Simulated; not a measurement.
# ClF₂H₃Si₂: trial inputs and their diagnosis

3 inputs were typed for ClF₂H₃Si₂. Each is run as it stands; the log then has to tell whether the result can be used.

Method: the settings change from run to run; program: unnamed code, Gaussian basis.

### Step 1. The relaxed structure

The structure was relaxed beforehand with PBE0-D4 in a triple-zeta def2 set.

8 atoms, charge 0, spin multiplicity 1.

Atoms are counted from 1 here; the program's logs count them from 0.

Bond lengths: F1–Si2 1.585 Å, Si2–F3 1.585 Å, Si2–Si4 2.330 Å, Si2–Cl5 2.034 Å, Si4–H6 1.484 Å, Si4–H7 1.484 Å, Si4–H8 1.484 Å. Angles: F1–Si2–F3 106.4°, F1–Si2–Si4 111.5°, F1–Si2–Cl5 107.7°, F3–Si2–Si4 111.5°, F3–Si2–Cl5 107.7°, Si4–Si2–Cl5 111.9°, Si2–Si4–H6 108.3°, Si2–Si4–H7 109.5°, Si2–Si4–H8 108.3°, H6–Si4–H7 110.3°, H6–Si4–H8 110.2°, H7–Si4–H8 110.3°.

Coordinates:

```xyz
8
ClF2H3Si2
F     1.6444   -0.5984    1.4326
Si    1.0885   -0.2520   -0.0108
F     1.4320   -1.4952   -0.9322
Si   -1.2032    0.1672    0.0360
Cl    2.1386    1.3433   -0.7102
H    -1.4448    1.3330    0.9218
H    -1.9151   -1.0283    0.5531
H    -1.6484    0.4734   -1.3461
```

### Step 2. Try 1

in.yaml reads:

```yaml
crystal:
  periodic: [false, false, false]
  atoms:
    - {symbol: F, position_ang: [1.644445, -0.598374, 1.432560]}
    - {symbol: Si, position_ang: [1.088520, -0.252015, -0.010833]}
    - {symbol: F, position_ang: [1.432039, -1.495196, -0.932189]}
    - {symbol: Si, position_ang: [-1.203194, 0.167240, 0.036001]}
    - {symbol: Cl, position_ang: [2.138633, 1.343271, -0.710164]}
    - {symbol: H, position_ang: [-1.444837, 1.333042, 0.921835]}
    - {symbol: H, position_ang: [-1.915056, -1.028319, 0.553100]}
    - {symbol: H, position_ang: [-1.648450, 0.473352, -1.346109]}
basis:
  gaussian: {orbitals: x2c-TZVPPall, fitting: {mean_field: def2-universal-jkfit}}
total_charge: 1
magnetization: {spin_polarized: true, initial_magnetization: 1}
hamiltonian: {xc: {name: HF}}
correlation: {method: mp2, frozen_orbitals: {F: 9}}
output: {forces: true}
```

The run is started by

```
dft run in.yaml --threads 4 --pin off --events-out ev --progress --plain --max-ram 10444MiB
```

Log:

```text
Functional definition: HF
  name "HF"
  cite "Fock, Z. Phys. 61, 126 (1930) doi:10.1007/BF01340294"
  parent pbe
  exchange = exact_x
  correlation = 0
Error: "frozen_orbitals" has no count for Si
```

Run time: 0.05 s. Hardware: 4 threads of Arm Neoverse V1, shared host.

Diagnosis: The program refused the input. Frozen orbitals are typed for one element alone, and the program wants a count for each. It also asks for charge 1 and multiplicity 2, another species or state than the molecule above. Cure: leave frozen_orbitals out, or give every element a count that its core really has, and set charge and spin to those of the species named.

### Step 3. Try 2

in.yaml reads:

```yaml
crystal:
  periodic: [false, false, false]
  atoms:
    - {symbol: F, position_ang: [1.644445, -0.598374, 1.432560]}
    - {symbol: Si, position_ang: [1.088520, -0.252015, -0.010833]}
    - {symbol: F, position_ang: [1.432039, -1.495196, -0.932189]}
    - {symbol: Si, position_ang: [-1.203194, 0.167240, 0.036001]}
    - {symbol: Cl, position_ang: [2.138633, 1.343271, -0.710164]}
    - {symbol: H, position_ang: [-1.444837, 1.333042, 0.921835]}
    - {symbol: H, position_ang: [-1.915056, -1.028319, 0.553100]}
    - {symbol: H, position_ang: [-1.648450, 0.473352, -1.346109]}
basis:
  gaussian: {orbitals: def2-mTZVP}
hamiltonian: {xc: {name: CAM-B3LYP}, dispersion: d3bj}
outputs: {forces: true}
```

Launched as before.

Log:

```text
Error: YAML parse error: error: line 15 column 1: unknown field `outputs`, expected one of crystal, accuracy, basis, kpoints, hamiltonian, magnetization, projection, total_charge, correlation, batch, efield, external_charges, scf, relax, neb, saddle, md, ramp, phonons, dielectric, real_time, elastic, magnetic_configurations, gw, evaluate, workflow, output, checkpoint, execution
  --> <input>:15:1
   |
13 |   gaussian: {orbitals: def2-mTZVP}
14 | hamiltonian: {xc: {name: CAM-B3LYP}, dispersion: d3bj}
15 | outputs: {forces: true}
   | ^ unknown field `outputs`, expected one of crystal, accuracy, basis, kpoints, hamiltonian, magnetization, projection, total_charge, correlation, batch, efield, external_charges, scf, relax, neb, saddle, md, ramp, phonons, dielectric, real_time, elastic, magnetic_configurations, gw, evaluate, workflow, output, checkpoint, execution
```

Run time: 0.05 s. Hardware: 4 threads of Arm Neoverse V1, shared host.

Diagnosis: The program refused the input. The input holds a key that doesn't belong there. To mend it, remove the key, or spell it as the input reference has it.

### Step 4. Try 3

in.yaml reads:

```yaml
crystal:
  periodic: [false, false, false]
  atoms:
    - {symbol: F, position_ang: [3.617779, -1.316424, 3.151631]}
    - {symbol: Si, position_ang: [2.394745, -0.554434, -0.023833]}
    - {symbol: F, position_ang: [3.150486, -3.289432, -2.050816]}
    - {symbol: Si, position_ang: [-2.647027, 0.367928, 0.079203]}
    - {symbol: Cl, position_ang: [4.704993, 2.955196, -1.562361]}
    - {symbol: H, position_ang: [-3.178641, 2.932693, 2.028036]}
    - {symbol: H, position_ang: [-4.213124, -2.262303, 1.216820]}
    - {symbol: H, position_ang: [-3.626591, 1.041375, -2.961440]}
basis:
  gaussian: {orbitals: def2-TZVPD, fitting: {mean_field: def2-universal-jkfit}}
hamiltonian: {xc: {name: B3LYP}, pseudopotentials: {relativity: none}}
output: {forces: true}
```

Launched as before.

Log:

```text
Functional definition: B3LYP
  name "B3LYP"
  cite "Stephens, Devlin, Chabalowski & Frisch, J. Phys. Chem. 98, 11623 (1994) doi:10.1021/j100096a001"
  cite "Becke, Phys. Rev. A 38, 3098 (1988) doi:10.1103/PhysRevA.38.3098"
  cite "Lee, Yang & Parr, Phys. Rev. B 37, 785 (1988) doi:10.1103/PhysRevB.37.785"
  cite "Vosko, Wilk & Nusair, Can. J. Phys. 58, 1200 (1980) doi:10.1139/p80-159"
  parameter a0 = 0.2
  parameter ax = 0.72
  parameter ac = 0.81
  exchange = (1 - a0 - ax)*slater_x + ax*b88_x + a0*exact_x
  correlation = (1 - ac)*vwn_rpa_c + ac*lyp_c
592 factors; integrals over basis functions are off by at most 1.6e0 eV
mean field evaluation 1: about -33718.2712 eV, gradient 8.3e1 eV
mean field evaluation 2: about -32607.2707 eV, gradient 3.1e2 eV
mean field evaluation 4: about -33328.8543 eV, gradient 2.1e2 eV
mean field evaluation 8: about -33736.2257 eV, gradient 3.1e1 eV
mean field evaluation 16: about -33741.1645 eV, gradient 1.1e-2 eV
mean field evaluation 32: about -33741.1645 eV, gradient 1.1e-2 eV
mean field evaluation 64: about -33718.9474 eV, gradient 7.1e1 eV
mean field evaluation 96: about -33741.1465 eV, gradient 5.8e-1 eV
mean field evaluation 128: about -33740.9718 eV, gradient 1.7e0 eV
mean field evaluation 160: about -33732.8771 eV, gradient 2.1e1 eV
mean field evaluation 192: about -33741.1660 eV, gradient 5.2e-3 eV
mean field evaluation 224: about -33741.0643 eV, gradient 1.7e0 eV
mean field evaluation 256: about -33741.1659 eV, gradient 1.3e-2 eV
mean field -33741.16598814 eV, -1239.9649794805 hartree, gradient 2.8e-6 eV, S^2 0.000000; 11 other end points of the search recorded, 0 dependent functions left out
the calculation of the forces begins
reference -33741.16651913 eV, -1239.9649989940 hartree; 33, 33 occupied and 206, 206 virtual orbitals, 592 factors
Total energy: -33741.16651913 eV, -1239.9649989940 hartree
Atom 0 at     3.617779    -1.316424     3.151631 Å, force    -0.578775     0.356009    -1.314085 eV/Å
Atom 1 at     2.394745    -0.554434    -0.023833 Å, force     1.263101    -1.243341     0.346223 eV/Å
Atom 2 at     3.150486    -3.289432    -2.050816 Å, force    -0.388667     1.178908     0.831251 eV/Å
Atom 3 at    -2.647027     0.367928     0.079203 Å, force    -1.212542     0.224244     0.024201 eV/Å
Atom 4 at     4.704993     2.955196    -1.562361 Å, force    -0.250307    -0.298915     0.134896 eV/Å
Atom 5 at    -3.178641     2.932693     2.028036 Å, force     0.222616    -0.868341    -0.655576 eV/Å
Atom 6 at    -4.213124    -2.262303     1.216820 Å, force     0.571310     0.884750    -0.386650 eV/Å
Atom 7 at    -3.626591     1.041375    -2.961440 Å, force     0.373265    -0.233314     1.019741 eV/Å
Dipole moment:    -3.282621     1.025849    -0.085134 e Å
```

Run time: 59 s. Hardware: 4 threads of Arm Neoverse V1, shared host; peak memory 0.57 GiB.

**Diagnosis.** The run converged, but a converged run isn't a right one. The geometry is stretched to more than twice its size. The shortest distance is 3.26 Å (Si4–H6), against 1.48 Å in the relaxed molecule. Its energy is no property of the relaxed molecule. Cure: use the relaxed coordinates.

### Step 5. How the tries ended

```csv
try,level,ended,cause,time
1,MP2/x2c-TZVPPall,refused,"frozen orbitals are typed for one element alone, and the program wants a count for each",0.05 s
2,CAM-B3LYP/def2-mTZVP,refused,the input holds a key that doesn't belong there,0.05 s
3,B3LYP/def2-TZVPD,converged,the geometry is stretched to more than twice its size,59 s
```

2 refused, 1 converged. A refusal costs next to no computing time. The dangerous case is the input that converges on a wrong geometry, charge, spin, basis or grid: often only a look at the input shows it.
